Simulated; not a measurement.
# ZrSi2: a one-atom displacement scan

Aim: for ZrSi2, measure how stiffly atom 5 (Si) is held.

Program: an electronic-structure code. Level of theory: DFT PBE, scalar-relativistic, plane waves, PAW. These are calculated values, not measurements.

1 further run of the same task is left out (set aside as unsound or not needed).

## 1. The starting structure

The structure is orthorhombic, space group Cmcm (No. 63). The conventional cell has a = 3.705 Å, b = 14.788 Å, c = 3.679 Å, α = 90.00°, β = 90.00°, γ = 90.00°. Around Zr (site symmetry m2m) lie 10 Si at 2.72 to 2.99 Å. Around Si (site symmetry m2m) lie 2 Si at 2.42 Å and 6 Zr at 2.72 to 2.99 Å. Around Si (site symmetry m2m) lie 4 Si at 2.61 Å and 4 Zr at 2.82 to 2.83 Å.

As a file:

```cif
data_structure
_symmetry_space_group_name_H-M 'Cmcm'
_symmetry_Int_Tables_number 63
_cell_length_a 3.7052
_cell_length_b 14.7880
_cell_length_c 3.6791
_cell_angle_alpha 90.000
_cell_angle_beta 90.000
_cell_angle_gamma 90.000
_cell_volume 201.58
loop_
_atom_site_label
_atom_site_type_symbol
_atom_site_symmetry_multiplicity
_atom_site_Wyckoff_symbol
_atom_site_fract_x
_atom_site_fract_y
_atom_site_fract_z
_atom_site_occupancy
Zr1 Zr 4 c 0.00000 0.10533 0.25000 1
Si1 Si 4 c 0.00000 0.44690 0.25000 1
Si2 Si 4 c 0.50000 0.24969 0.25000 1
```

It is the result of an earlier relaxation at this level (volume 16.80 Å³/atom; gap on the mesh: none (metal)).

## 2. Zero of energy

The reference gives a free energy of -10914.9081 eV, pressure 0.00 GPa, largest force 0.013 eV/Å and gap on the mesh none (metal). It was computed beforehand with the settings of the runs below.

## 3. Setting up a one-atom displacement scan

Atom 5 (Si) is moved by x along the Cartesian unit vector (0.707, 0.707, 0.000); the cell and all other atoms stay fixed. Forces below are components along that vector, summed over the moved atoms. In a periodic cell its images move with it.

## 4. x = -0.600 Å

input.yaml reads:

```yaml
crystal:
  lattice:
    - [1.8525903342, -7.3940131193, 0.0]
    - [1.8525903342, 7.3940131193, 0.0]
    - [0.0, 0.0, 3.6790720093]
  atoms:
    - { symbol: Zr, position: [0.8946665385, 0.1053334615, 0.75] }
    - { symbol: Zr, position: [0.1053334615, 0.8946665385, 0.25] }
    - { symbol: Si, position: [0.5530999461, 0.4469000539, 0.75] }
    - { symbol: Si, position: [0.4469000539, 0.5530999461, 0.25] }
    - { symbol: Si, position: [0.1644963718, 0.6064923563, 0.75] }
    - { symbol: Si, position: [0.7496876944, 0.2503123056, 0.25] }
basis:
  ecutwfc: 420
kpoints:
  mp_grid: { grid: [14, 14, 14] }
hamiltonian:
  xc: pbe
scf:
  occupations: { method: gaussian, width: 0.15 }
output:
  forces: true
  stress: true
  eigenvalues: true
```

Started as:

```console
$ dft run input.yaml --threads 1 --pin off --max-ram 2560MiB --backend cpu --events-out ev --progress --plain --runs-dir out
```

Output, cut to the lines that bear on the results:

```text
Warning: RAYON_NUM_THREADS=1 ignored (pool sized by the plan → 1); use --threads N
[...]
Pseudopotentials: kind: paw
Pseudopotential: Zr, paw, valence charge 12, recommended cutoff 420 eV (normal), Zr.paw
Pseudopotential: Si, paw, valence charge 4, recommended cutoff 420 eV (normal), Si.paw
Functional definition: PBE
[...]
Crystal: 6 atoms, lattice volume = 100.792 Å³
Basis set: ecut = 420 eV, 1979 PW (Γ), FFT grids on a1+a2, a2, a3, exchange–correlation on 50×108×50 points (8 copies of the dense FFT grid, shifted against one another)
Bands: 26, of which v1, the nominal top of the filled ones, is band 20 counted from 1 (19 counted from 0)
Symmetry: 2 space group operations
Space group: Pm (ITA 6), of the structure as read, at distance tolerance 4.7e-5 Å
k-points: 800 of 2744 (time reversal used)
[...]
SCF iter   1: F=—  HF=-10913.192635 eV  |F-HF|=—  |Δ(HF+E_count)|=         —  Δρ=3.89e-3  dr2=2.57e-2  ethr=1.77e-3  ⟨swp⟩=5.8  Hψ=102798  notcnv=0
[...]
SCF iter   6: F=-10913.191427 eV  HF=-10913.191427 eV  |F-HF|=1.80e-8  |Δ(HF+E_count)|=   1.34e-7  Δρ=6.41e-6  dr2=6.34e-8  ethr=2.50e-10  ⟨swp⟩=7.1  Hψ=104801  notcnv=0
[...]
SCF converged after 6 iterations
Free energy (F): -10913.191427 eV
[...]
E sigma→0 (E₀):  -10913.183057 eV
Entropy (-TS):   -0.016742 eV (-2.790 meV/atom)
Fermi energy:    12.563347 eV
[...]
--- Forces (eV/Å), atoms counted from 1 ---
  atom   1  Zr    -3.47585952    -4.49589107     0.00000000
  atom   2  Zr    -0.25716811    -0.79882102     0.00000000
  atom   3  Si    -0.02531023    -0.28767515     0.00000000
  atom   4  Si    -0.16776253    -0.17062411     0.00000000
  atom   5  Si     4.80539303     5.55070018     0.00000000
  atom   6  Si    -0.87925996     0.20233333     0.00000000
[...]
--- Stress (GPa, compression-positive) ---
        9.710423       8.018548       0.000000
        8.018548       9.780661       0.000000
        0.000000       0.000000       1.425898
  P = ⅓ Tr σ = 6.9723 GPa (69.723 kbar)
--- Band table (eV; the first three rows and the last of 800) ---
  k-point 0: bands = ["-36.3711", "-35.9810", "-14.5420", "-14.4250", "-14.3686", "-14.3541", "-14.1079", "-14.0255", "0.3922", "2.1631", "4.6331", "8.5150", "9.3017", "9.4282", "9.9079", "10.0619", "10.0711", "10.3692", "10.9007", "12.5005", "13.5782", "13.6712", "14.1078", "14.1314", [...]
[...]
```

It took 3.9 min on 1 thread of Arm Neoverse V1, shared host; peak memory 1.7 GiB.

## 5. At x = 0.480 Å

input.yaml: that of step 4 with these lines changed.

```diff
@@ -10,3 +10,3 @@
     - { symbol: Si, position: [0.4469000539, 0.5530999461, 0.25] }
-    - { symbol: Si, position: [0.1644963718, 0.6064923563, 0.75] }
+    - { symbol: Si, position: [0.3189650526, 0.8642439649, 0.75] }
     - { symbol: Si, position: [0.7496876944, 0.2503123056, 0.25] }
```

Started as:

```console
$ dft run input.yaml --threads 1 --pin off --max-ram 2560MiB --backend cpu --events-out ev --progress --plain --runs-dir out
```

Output, cut to the lines that bear on the results:

```text
Warning: RAYON_NUM_THREADS=1 ignored (pool sized by the plan → 1); use --threads N
[...]
Pseudopotentials: kind: paw
Pseudopotential: Zr, paw, valence charge 12, recommended cutoff 420 eV (normal), Zr.paw
Pseudopotential: Si, paw, valence charge 4, recommended cutoff 420 eV (normal), Si.paw
Functional definition: PBE
[...]
Crystal: 6 atoms, lattice volume = 100.792 Å³
Basis set: ecut = 420 eV, 1979 PW (Γ), FFT grids on a1+a2, a2, a3, exchange–correlation on 50×108×50 points (8 copies of the dense FFT grid, shifted against one another)
Bands: 26, of which v1, the nominal top of the filled ones, is band 20 counted from 1 (19 counted from 0)
Symmetry: 2 space group operations
Space group: Pm (ITA 6), of the structure as read, at distance tolerance 4.7e-5 Å
k-points: 800 of 2744 (time reversal used)
[...]
SCF iter   1: F=—  HF=-10914.277909 eV  |F-HF|=—  |Δ(HF+E_count)|=         —  Δρ=3.12e-3  dr2=1.36e-2  ethr=1.77e-3  ⟨swp⟩=5.8  Hψ=102603  notcnv=0
[...]
SCF iter   6: F=-10914.277789 eV  HF=-10914.277789 eV  |F-HF|=1.14e-8  |Δ(HF+E_count)|=   3.30e-9  Δρ=4.19e-6  dr2=2.66e-8  ethr=2.50e-10  ⟨swp⟩=8.3  Hψ=97255  notcnv=0
[...]
SCF converged after 6 iterations
Free energy (F): -10914.277789 eV
[...]
E sigma→0 (E₀):  -10914.270035 eV
Entropy (-TS):   -0.015507 eV (-2.584 meV/atom)
Fermi energy:    12.563636 eV
[...]
--- Forces (eV/Å), atoms counted from 1 ---
  atom   1  Zr     0.03365103     0.40861551     0.00000000
  atom   2  Zr     0.12499099     1.52794218     0.00000000
  atom   3  Si    -0.04480139     0.23090983     0.00000000
  atom   4  Si     0.04874578     0.25805691     0.00000000
  atom   5  Si    -1.03368988    -2.39162041     0.00000000
  atom   6  Si     0.87108950    -0.03391765     0.00000000
[...]
--- Stress (GPa, compression-positive) ---
        1.652121      -0.459846       0.000000
       -0.459846       2.290480       0.000000
        0.000000       0.000000       4.608976
  P = ⅓ Tr σ = 2.8505 GPa (28.505 kbar)
--- Band table (eV; the first three rows and the last of 800) ---
[... band rows left out ...]
[...]
```

It took 3.7 min on 1 thread of Arm Neoverse V1, shared host; peak memory 1.7 GiB.

## 6. At x = -0.360 Å

input.yaml: that of step 5 with these lines changed.

```diff
@@ -10,3 +10,3 @@
     - { symbol: Si, position: [0.4469000539, 0.5530999461, 0.25] }
-    - { symbol: Si, position: [0.3189650526, 0.8642439649, 0.75] }
+    - { symbol: Si, position: [0.1988227453, 0.6637704915, 0.75] }
     - { symbol: Si, position: [0.7496876944, 0.2503123056, 0.25] }
```

Started as:

```console
$ dft run input.yaml --threads 1 --pin off --max-ram 2560MiB --backend cpu --events-out ev --progress --plain --runs-dir out
```

Output, cut to the lines that bear on the results:

```text
Warning: RAYON_NUM_THREADS=1 ignored (pool sized by the plan → 1); use --threads N
[...]
Pseudopotentials: kind: paw
Pseudopotential: Zr, paw, valence charge 12, recommended cutoff 420 eV (normal), Zr.paw
Pseudopotential: Si, paw, valence charge 4, recommended cutoff 420 eV (normal), Si.paw
Functional definition: PBE
[...]
Crystal: 6 atoms, lattice volume = 100.792 Å³
Basis set: ecut = 420 eV, 1979 PW (Γ), FFT grids on a1+a2, a2, a3, exchange–correlation on 50×108×50 points (8 copies of the dense FFT grid, shifted against one another)
Bands: 26, of which v1, the nominal top of the filled ones, is band 20 counted from 1 (19 counted from 0)
Symmetry: 2 space group operations
Space group: Pm (ITA 6), of the structure as read, at distance tolerance 4.7e-5 Å
k-points: 800 of 2744 (time reversal used)
[...]
SCF iter   1: F=—  HF=-10914.401261 eV  |F-HF|=—  |Δ(HF+E_count)|=         —  Δρ=3.13e-3  dr2=1.27e-2  ethr=1.77e-3  ⟨swp⟩=5.9  Hψ=102828  notcnv=0
[...]
SCF iter   6: F=-10914.401496 eV  HF=-10914.401496 eV  |F-HF|=2.40e-8  |Δ(HF+E_count)|=   6.72e-8  Δρ=5.03e-6  dr2=4.78e-8  ethr=2.50e-10  ⟨swp⟩=8.1  Hψ=96575  notcnv=0
[...]
SCF converged after 6 iterations
Free energy (F): -10914.401496 eV
[...]
E sigma→0 (E₀):  -10914.392700 eV
Entropy (-TS):   -0.017593 eV (-2.932 meV/atom)
Fermi energy:    12.600624 eV
[...]
--- Forces (eV/Å), atoms counted from 1 ---
  atom   1  Zr    -1.18049922    -1.65855637     0.00000000
  atom   2  Zr    -0.21338447    -0.64066241     0.00000000
  atom   3  Si     0.00260695    -0.16680455     0.00000000
  atom   4  Si    -0.09955534    -0.10021540     0.00000000
  atom   5  Si     1.96084382     2.53019904     0.00000000
  atom   6  Si    -0.47000407     0.03608183     0.00000000
[...]
--- Stress (GPa, compression-positive) ---
        3.812063       2.735908       0.000000
        2.735908       2.988540       0.000000
        0.000000       0.000000       0.105549
  P = ⅓ Tr σ = 2.3021 GPa (23.021 kbar)
--- Band table (eV; the first three rows and the last of 800) ---
[... band rows left out ...]
[...]
```

Run time: 3.7 min. Hardware: 1 thread of Arm Neoverse V1, shared host; peak memory 1.7 GiB.

## 7. All points together

Collected from the runs (energy zero: the undisturbed cell):

```tsv
x (Å)	ΔE (meV/cell)	force on the moved atoms (eV/Å)	pressure (GPa)
-0.600	1716.6	7.323	7.0
-0.360	506.6	3.176	2.3
0.000	0.0	0.006	0.0
0.480	630.3	-2.422	2.9
```

## 8. Setting up a one-atom displacement scan

Atom 5 (Si) is moved by x along the Cartesian unit vector (0.000, 1.000, 0.000); the cell and all other atoms stay fixed. Forces below are components along that vector, summed over the moved atoms. In a periodic cell its images move with it.

## 9. Point x = -0.100 Å

input.yaml: that of step 6 with these lines changed.

```diff
@@ -10,3 +10,3 @@
     - { symbol: Si, position: [0.4469000539, 0.5530999461, 0.25] }
-    - { symbol: Si, position: [0.1988227453, 0.6637704915, 0.75] }
+    - { symbol: Si, position: [0.2570745333, 0.7429254667, 0.75] }
     - { symbol: Si, position: [0.7496876944, 0.2503123056, 0.25] }
```

Started as:

```console
$ dft run input.yaml --threads 1 --pin off --max-ram 2560MiB --backend cpu --events-out ev --progress --plain --runs-dir out
```

Output, cut to the lines that bear on the results:

```text
Warning: RAYON_NUM_THREADS=1 ignored (pool sized by the plan → 1); use --threads N
[...]
Pseudopotentials: kind: paw
Pseudopotential: Zr, paw, valence charge 12, recommended cutoff 420 eV (normal), Zr.paw
Pseudopotential: Si, paw, valence charge 4, recommended cutoff 420 eV (normal), Si.paw
Functional definition: PBE
[...]
Crystal: 6 atoms, lattice volume = 100.792 Å³
Basis set: ecut = 420 eV, 1979 PW (Γ), FFT grids on a1+a2, a2, a3, exchange–correlation on 50×108×50 points (8 copies of the dense FFT grid, shifted against one another)
Bands: 26, of which v1, the nominal top of the filled ones, is band 20 counted from 1 (19 counted from 0)
Symmetry: 4 space group operations
Space group: Amm2 (ITA 38), of the structure as read, at distance tolerance 4.7e-5 Å
k-points: 456 of 2744 (time reversal used)
[...]
SCF iter   1: F=—  HF=-10914.866345 eV  |F-HF|=—  |Δ(HF+E_count)|=         —  Δρ=2.87e-3  dr2=1.04e-2  ethr=1.77e-3  ⟨swp⟩=5.9  Hψ=58745  notcnv=0
[...]
SCF iter   6: F=-10914.866700 eV  HF=-10914.866700 eV  |F-HF|=3.22e-8  |Δ(HF+E_count)|=   9.69e-9  Δρ=4.79e-6  dr2=4.93e-8  ethr=2.50e-10  ⟨swp⟩=7.9  Hψ=54436  notcnv=0
[...]
SCF converged after 6 iterations
Free energy (F): -10914.866700 eV
[...]
E sigma→0 (E₀):  -10914.858571 eV
Entropy (-TS):   -0.016259 eV (-2.710 meV/atom)
Fermi energy:    12.615584 eV
[...]
--- Forces (eV/Å), atoms counted from 1 ---
  atom   1  Zr     0.00000000    -0.38142948     0.00000000
  atom   2  Zr     0.00000000    -0.30373711     0.00000000
  atom   3  Si     0.00000000    -0.07497075     0.00000000
  atom   4  Si     0.00000000    -0.03680713     0.00000000
  atom   5  Si     0.00000000     0.82066758     0.00000000
  atom   6  Si     0.00000000    -0.02369643     0.00000000
[...]
--- Stress (GPa, compression-positive) ---
        0.493309       0.000000       0.000000
        0.000000       0.302820       0.000000
        0.000000       0.000000      -0.385391
  P = ⅓ Tr σ = 0.1369 GPa (1.369 kbar)
--- Band table (eV; the first three rows and the last of 456) ---
[... band rows left out ...]
[...]
```

Wall time 2.1 min (1 thread of Arm Neoverse V1, shared host); peak memory 1 GiB.

## 10. At x = 0.067 Å

input.yaml: that of step 9 with these lines changed.

```diff
@@ -10,3 +10,3 @@
     - { symbol: Si, position: [0.4469000539, 0.5530999461, 0.25] }
-    - { symbol: Si, position: [0.2570745333, 0.7429254667, 0.75] }
+    - { symbol: Si, position: [0.2458018998, 0.7541981002, 0.75] }
     - { symbol: Si, position: [0.7496876944, 0.2503123056, 0.25] }
```

Started as:

```console
$ dft run input.yaml --threads 1 --pin off --max-ram 2560MiB --backend cpu --events-out ev --progress --plain --runs-dir out
```

Output, cut to the lines that bear on the results:

```text
Warning: RAYON_NUM_THREADS=1 ignored (pool sized by the plan → 1); use --threads N
[...]
Pseudopotentials: kind: paw
Pseudopotential: Zr, paw, valence charge 12, recommended cutoff 420 eV (normal), Zr.paw
Pseudopotential: Si, paw, valence charge 4, recommended cutoff 420 eV (normal), Si.paw
Functional definition: PBE
[...]
Crystal: 6 atoms, lattice volume = 100.792 Å³
Basis set: ecut = 420 eV, 1979 PW (Γ), FFT grids on a1+a2, a2, a3, exchange–correlation on 50×108×50 points (8 copies of the dense FFT grid, shifted against one another)
Bands: 26, of which v1, the nominal top of the filled ones, is band 20 counted from 1 (19 counted from 0)
Symmetry: 4 space group operations
Space group: Amm2 (ITA 38), of the structure as read, at distance tolerance 4.7e-5 Å
k-points: 456 of 2744 (time reversal used)
[...]
SCF iter   1: F=—  HF=-10914.890277 eV  |F-HF|=—  |Δ(HF+E_count)|=         —  Δρ=2.86e-3  dr2=1.05e-2  ethr=1.77e-3  ⟨swp⟩=5.9  Hψ=58670  notcnv=0
[...]
SCF iter   6: F=-10914.890528 eV  HF=-10914.890528 eV  |F-HF|=3.73e-8  |Δ(HF+E_count)|=   1.42e-8  Δρ=4.99e-6  dr2=5.59e-8  ethr=2.50e-10  ⟨swp⟩=8.0  Hψ=54389  notcnv=0
[...]
SCF converged after 6 iterations
Free energy (F): -10914.890528 eV
[...]
E sigma→0 (E₀):  -10914.882924 eV
Entropy (-TS):   -0.015207 eV (-2.535 meV/atom)
Fermi energy:    12.601401 eV
[...]
--- Forces (eV/Å), atoms counted from 1 ---
  atom   1  Zr     0.00000000     0.20994496     0.00000000
  atom   2  Zr     0.00000000     0.24825782     0.00000000
  atom   3  Si     0.00000000     0.02794749     0.00000000
  atom   4  Si     0.00000000     0.04618590     0.00000000
  atom   5  Si     0.00000000    -0.53446459     0.00000000
  atom   6  Si     0.00000000     0.00210256     0.00000000
[...]
--- Stress (GPa, compression-positive) ---
       -0.309412       0.000000       0.000000
        0.000000       0.132649       0.000000
        0.000000       0.000000       0.360461
  P = ⅓ Tr σ = 0.0612 GPa (0.612 kbar)
--- Band table (eV; the first three rows and the last of 456) ---
[... band rows left out ...]
[...]
```

Run time: 2.1 min. Hardware: 1 thread of Arm Neoverse V1, shared host; peak memory 1.1 GiB.

(Part 1 of 2 ends here.)
